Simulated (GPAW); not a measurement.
# FeCu (Cmmm) in GPAW: equation of state

Aim: energy against volume of FeCu in PBE, for its equilibrium volume and stiffness.

All numbers are computed with GPAW 26.7.0; they aren't measurements. Logs are shortened: lines on timing, memory, paths and dates and some standing lists are left out, and cuts for length are marked. The log counts tension as positive stress, the text compression.

## (1) Starting point

It takes space group Cmmm (No. 65, orthorhombic). The conventional cell has a = 2.877 Å, b = 3.976 Å, c = 4.138 Å, α = 90.00°, β = 90.00°, γ = 90.00°. Cu (site symmetry mmm) has 4 Cu at 2.45 Å and 4 Fe at 2.52 Å as nearest neighbours. Fe (site symmetry mmm) has 4 Fe at 2.45 Å and 4 Cu at 2.52 Å as nearest neighbours.

The cell comes from a database or a generator and needn't be the stable form of this composition.

## (2) Equation of state, PBE, collinear spin, ferromagnetic start

Input file run.py:

```python
from ase.eos import EquationOfState
from ase.io import Trajectory, read
from ase.units import GPa
from gpaw import GPAW, PW

atoms = read('POSCAR')
atoms.set_initial_magnetic_moments([0.6, 3.0])

traj = Trajectory('eos.traj', 'w')
volumes, energies = [], []
for x in [0.94, 0.96, 0.98, 1.0, 1.02, 1.04, 1.06]:
    a = atoms.copy()
    a.set_cell(atoms.cell * x**(1 / 3), scale_atoms=True)
    calc = GPAW(mode=PW(600),
                xc='PBE',
                kpts={'size': (11, 11, 7), 'gamma': True},
                occupations={'name': 'fermi-dirac', 'width': 0.05},
                nbands=21,
                convergence={'density': 1e-05, 'energy': 1e-05},
                maxiter=150,
                txt=f'eos-{x:.2f}.txt')
    a.calc = calc
    energies.append(a.get_potential_energy(force_consistent=True))
    volumes.append(a.get_volume())
    p = -a.get_stress()[:3].mean() / GPa
    calc.write(f'eos-{x:.2f}.gpw')
    traj.write(a)
    print(f'{x:.2f} {volumes[-1]:10.4f} A^3 {energies[-1]:14.6f} eV {p:9.3f} GPa', flush=True)

v0, e0, B = EquationOfState(volumes, energies, eos='birchmurnaghan').fit()
print(f'V0 = {v0:.4f} A^3, E0 = {e0:.6f} eV, B0 = {B / GPa:.2f} GPa')
```

Input file POSCAR:

```
FeCu
1.0
    1.4382720000     -1.9879340000      0.0000000000
    1.4382720000      1.9879340000      0.0000000000
    0.0000000000      0.0000000000      4.1381350000
Cu Fe
1 1
Direct
    0.5000000000      0.5000000000      0.5000000000
    0.0000000000      0.0000000000      0.0000000000
```

Potentials or basis: GPAW PAW data sets (gpaw-data 1.2.1), pw.

Command:

```bash
$ OMP_NUM_THREADS=1 python run.py
```

Log:

```text
__  _  _
 | _ |_)|_||  |
 |__||  | ||/\| - 26.7.0

Input parameters:
  mode=PW(ecut=600.0),
  convergence={'density': 1e-05, 'energy': 1e-05},
  kpts=MonkhorstPack(size=(11, 11, 7), gamma=True),
  maxiter=150,
  nbands=21,
  occupations=Occupations(name='fermi-dirac', width=0.05),
  xc=XC(name='PBE')

Diagonalizing LCAO Hamiltonian
Converting LCAO to pw mode

          Cu

       Fe

Atoms  # Å, Bohr magnetons
|   | symbol |        x |        y |        z |    initial magnetic moments |
|---|--------|----------|----------|----------|-----------------------------|
| 0 |     Cu | 1.418834 | 0.000000 | 2.041104 | ( 0.0000,  0.0000,  0.6000) |
| 1 |     Fe | 0.000000 | 0.000000 | 0.000000 | ( 0.0000,  0.0000,  3.0000) |

Unit cell  # Å
| periodic |        x |         y |        z |  lengths |     angles |
|----------|----------|-----------|----------|----------|------------|
|      yes | 1.418834 | -1.961067 | 0.000000 | 2.420511 |  90.000000 |
|      yes | 1.418834 |  1.961067 | 0.000000 | 2.420511 |  90.000000 |
|      yes | 0.000000 |  0.000000 | 4.082207 | 4.082207 | 108.228457 |

Number of symmetries: 8
Symmetry operations  # r_c * U_cc + t_c -> r_c
|   | kind |            matrix            |
|---|------|------------------------------|
| 0 |  E   |  1, 0, 0,  0, 1, 0,  0, 0, 1 |
| 1 |  σ   |  1, 0, 0,  0, 1, 0,  0, 0,-1 |
| 2 |  σ   |  0, 1, 0,  1, 0, 0,  0, 0, 1 |
| 3 |  C2  |  0, 1, 0,  1, 0, 0,  0, 0,-1 |
| 4 |  σ   |  0,-1, 0, -1, 0, 0,  0, 0, 1 |
| 5 |  C2  |  0,-1, 0, -1, 0, 0,  0, 0,-1 |
| 6 |  C2  | -1, 0, 0,  0,-1, 0,  0, 0, 1 |
| 7 |  i   | -1, 0, 0,  0,-1, 0,  0, 0,-1 |

BZ-sampling:
  Number of BZ points: 847
  Number of IBZ points: 144

  Monkhorst-Pack size: [11, 11, 7]
  Monkhorst-Pack shift: [0, 0, 0]

K-points  # in reciprocal-cell coordinates
|     |                                coordinates |     weight |
|-----|--------------------------------------------|------------|
|   0 | (  0.00000000,   0.00000000,   0.00000000) | 0.00118064 |
|   1 | (  0.00000000,   0.00000000,   0.14285714) | 0.00236128 |
|   2 | (  0.00000000,   0.00000000,   0.28571429) | 0.00236128 |
|   3 | (  0.00000000,   0.00000000,   0.42857143) | 0.00236128 |
|   4 | (  0.09090909,  -0.09090909,   0.00000000) | 0.00236128 |
|   5 | (  0.09090909,  -0.09090909,   0.14285714) | 0.00472255 |
|   6 | (  0.09090909,  -0.09090909,   0.28571429) | 0.00472255 |
|   7 | (  0.09090909,  -0.09090909,   0.42857143) | 0.00472255 |
|   8 | (  0.09090909,   0.00000000,   0.00000000) | 0.00472255 |
|   9 | (  0.09090909,   0.00000000,   0.14285714) | 0.00944510 |
| ... |                                            |            |
| 143 | (  0.45454545,   0.45454545,   0.42857143) | 0.00472255 |

Plane wave coefficients: 773
Cutoff: 600.0 eV

Spin-components: 2 (collinear spins)
Bands:           21
Projectors:      12
Spin-degeneracy: 1
Datatype:        complex128

Parallelization:
  kpt:    1
  domain: 1
  band:   1

Density:
  Valence electrons: 19.0
  Components: 2
  Grid points: [14 14 24]
  Charge: 0.0  # |e|

Potential:
  Grid points: [14 14 24]

species:
  Cu:
    name:    Copper
    Z:       29.0
    valence: 11
    core:    18
    charge:  0.0  # [|e|]
    compensation charges:
      type: gauss
      rc: 0.33  # [Å]
      lmax: 2
    cutoffs:
      filter: 2.06  # [Å]
      core: 2.43  # [Å]
    projectors
    | kind |    occ | energy [eV] | rcut [Å] |
    |------|--------|-------------|----------|
    |   4s |  1.000 |      -4.609 |    1.164 |
    |   4p |  0.000 |      -0.698 |    1.164 |
    |   3d | 10.000 |      -5.039 |    1.058 |
    |    s |        |      22.603 |    1.164 |
    |    p |        |      26.513 |    1.164 |
    |    d |        |      22.172 |    1.058 |

    Using partial waves for Cu as LCAO basis

  Fe:
    name:    Iron
    Z:       26.0
    valence: 8
    core:    18
    charge:  0.0  # [|e|]
    compensation charges:
      type: gauss
      rc: 0.33  # [Å]
      lmax: 2
    cutoffs:
      filter: 2.06  # [Å]
      core: 2.67  # [Å]
    projectors
    | kind |    occ | energy [eV] | rcut [Å] |
    |------|--------|-------------|----------|
    |   4s |  2.000 |      -5.291 |    1.164 |
    |   4p |  0.000 |      -1.326 |    1.058 |
    |   3d |  6.000 |      -7.505 |    1.058 |
    |    s |        |      21.920 |    1.164 |
    |    p |        |      25.885 |    1.058 |
    |    d |        |      19.706 |    1.058 |

    Using partial waves for Fe as LCAO basis

Reference energy: -79640.906441  # eV

eigensolver:
  PPCG
  Converge bands: occupied
  niter=2

density mixing:
  MSR1-Mixer
  Pratt-step length: 0.05
  Maximum mixing coefficient: 0.75
  Old densities: 10
  SVD Regularization: 0.005
  Good broyden scale: 1.0
  Trust region scale: 1.0
  Backstep threshold: 4.0
  History deletion threshold: 6.0
  Fourier metric: weight=20.0, sigma=0.015

occupation numbers:
  Fermi-Dirac:
    width: 0.0500  # eV

poisson solver:
  ecut: 4800.0  # eV

xc functional:
  name: PBE with 2 nearest neighbor stencil

convergence criteria:
- Maximum integral of absolute [dens]ity change: 1e-05 electrons / valence electron
- Maximum [total energy] change in last 3 cyles: 1e-05 eV / valence electron
- Maximum integral of absolute [eigenst]ate change: 4e-08 eV^2 / valence electron
maximum number of iterations: 150

SCF iterations
|iter     | |      energy | eigst |  dens |  magmom |
|---------|-|-------------|-------|-------|---------|
|iter:   1| |  -18.152335 | +0.11 |       |  +3.5985|
|iter:   2| |  -12.590165 | -1.27 | -0.30 |  +3.4830|
|iter:   3| |  -12.408016 | -3.08 | -0.93 |  +3.4449|
|iter:   4| |  -12.245355 | -2.23 | -0.98 |  +3.2741|
|iter:   5| |  -12.248250 | -3.46 | -1.15 |  +3.1757|
|iter:   6| |  -12.267797 | -3.04 | -1.23 |  +2.9499|
|iter:   7| |  -12.320908 | -2.99 | -1.52 |  +2.6522|
|iter:   8| |  -12.318308 | -3.63 | -1.76 |  +2.4971|
|iter:   9| |  -12.313994 | -4.20 | -2.13 |  +2.4850|
|iter:  10| |  -12.314140 | -5.37 | -2.58 |  +2.4769|
|iter:  11| |  -12.314400 | -5.24 | -2.75 |  +2.4662|
|iter:  12| |  -12.314215 | -5.74 | -2.94 |  +2.4698|
|iter:  13| |  -12.314217c| -6.91 | -3.55 |  +2.4689|
|iter:  14| |  -12.314220c| -7.58c| -3.96 |  +2.4700|
|iter:  15| |  -12.314220c| -7.49c| -4.53 |  +2.4701|
|iter:  16| |  -12.314220c| -8.43c| -5.17c|  +2.4701|

Converged in 16 steps
Energy contributions relative to reference atoms: (reference = -79640.906441)

Energy contributions:
  Kinetic:          -0.904678
  Coulomb:           0.407156
  Zero:              0.123095
  External:          0.000000
  Xc:              -11.932487
  Entropy:          -0.014613
  Spinorbit:         0.000000
  ----------------------------
  Free energy:     -12.321526
  Extrapolated:    -12.314220

dipole moment: (-6.926420, 0.000000, -9.964201)  # |e|*Ang

Total magnetic moment: (0.000000, 0.000000, 2.470109)

Local magnetic moments
|        x |        y |        z |
|----------|----------|----------|
| 0.000000 | 0.000000 | 0.077378 |  # Cu   0
| 0.000000 | 0.000000 | 2.404159 |  # Fe   1

Fermi level: 9.532
Eigenvalues  # (at kpt = [0.000, 0.000, 0.000])
| band index |      eig [eV] | occ [0-1] |      eig [eV] | occ [0-1] |
|------------|---------------|-----------|---------------|-----------|
|          0 |         0.189 |     1.000 |         0.255 |     1.000 |
|        ... |               |           |               |           |
|          3 |         6.391 |     1.000 |         6.826 |     1.000 |
|          4 |         6.395 |     1.000 |         7.012 |     1.000 |
|          5 |         6.604 |     1.000 |         7.317 |     1.000 |
|          6 |         7.175 |     1.000 |         8.005 |     1.000 |
|          7 |         7.236 |     1.000 |         8.248 |     1.000 |
|          8 |         8.306 |     1.000 |         8.896 |     1.000 |
|          9 |         8.343 |     1.000 |        11.029 |     0.000 |
|         10 |         8.748 |     1.000 |        11.053 |     0.000 |
|         11 |         8.821 |     1.000 |        11.281 |     0.000 |
|         12 |        14.900 |     0.000 |        15.858 |     0.000 |
|         13 |        27.753 |     0.000 |        27.762 |     0.000 |
|         14 |        28.621 |     0.000 |        28.892 |     0.000 |
|         15 |        32.171 |     0.000 |        32.333 |     0.000 |
|         16 |        34.070 |     0.000 |        33.964 |     0.000 |
|         17 |        34.695 |     0.000 |        34.565 |     0.000 |
|        ... |               |           |               |           |
|         20 |        35.520 |     0.000 |        36.552 |     0.000 |

No gap
No difference between direct/indirect transitions

Stress tensor  # eV/Ang^3
|         x |         y |         z |
|-----------|-----------|-----------|
| -0.061177 |  0.000000 |  0.000000 |
|  0.000000 | -0.057061 |  0.000000 |
|  0.000000 |  0.000000 | -0.063399 |

# Writing to eos-0.96.gpw (mode='')
```

It took 20 min on 1 thread of Intel Xeon Platinum 8259CL at 2.50GHz (Skylake/Cascade Lake), shared host; peak memory 0.39 GiB.

Results:

```
Equilibrium volume                        : 12.04 Å³/atom
Bulk modulus at fixed shape and positions : 146 GPa
Pressure derivative of the bulk modulus   : 4.9
```

Energy against volume, from the lowest point:
| volume (Å³/atom) | energy (meV/atom) |
| --- | --- |
| 11.122 | 37.76 |
| 11.358 | 20.00 |
| 11.595 | 8.20 |
| 11.832 | 1.73 |
| 12.068 | 0.00 |
| 12.305 | 2.41 |
| 12.542 | 8.62 |

Caveat: with these Cu and Au data sets, volumes or pressures lay over 1.5 % or 2 GPa off other programs in two to four cells of ten; the cell was scaled at fixed shape and fractional positions, which overstates the stiffness of a crystal with free parameters, most of all of layers and chains.
